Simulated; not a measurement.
Runs of the program on LaIn. Symmetry: Pm-3m, No. 221, cubic system. Conventional cell: a = 3.954 Å, b = 3.954 Å, c = 3.954 Å, α = 90.00°, β = 90.00°, γ = 90.00°. Around La (site symmetry m-3m) lie 8 In at 3.42 Å. Around In (site symmetry m-3m) lie 8 La at 3.42 Å. The cell comes from a database or a generator and needn't be the stable form of this composition.

```csv
task,level,potentials or basis,spin,k mesh,smearing,pressure (GPa)
band structure,PBEsol,"all-electron LAPW, scalar-relativistic",off,7 × 7 × 7,fermi-dirac 0.05 eV,(a)
band structure,LDA,"all-electron LAPW, scalar-relativistic",off,7 × 7 × 7,fermi-dirac 0.05 eV,-3.8
single point,LDA,"all-electron LAPW, scalar-relativistic",off,7 × 7 × 7,gaussian 0.05 eV,-3.8
band structure,LDA,"all-electron LAPW, relativistic spinors","SOC, no magnetisation",5 × 5 × 5,fermi-dirac 0.02 eV,-3.7
```

Alike in all rows: cell as given; cutoff (eV) 148; basis error allowed 0.001 eV/atom.

Question: Estimate the missing entries.

Answer: (a) -2.2.

Caveats: the k mesh is thin for a metal, which can move the energy by tens of meV per atom (some runs).

Not every run made on this cell is shown here.

Wall-clock times with 2 atoms in the input: LDA single point, 3 s; LDA band structure, 5.2 s; PBEsol band structure, 5.4 s; LDA band structure with spin-orbit coupling, 28 s. They ran on 2 threads of Arm Neoverse V1 or Arm Neoverse V2. This isn't a like-for-like benchmark. The hosts were shared, and the program was a development build.
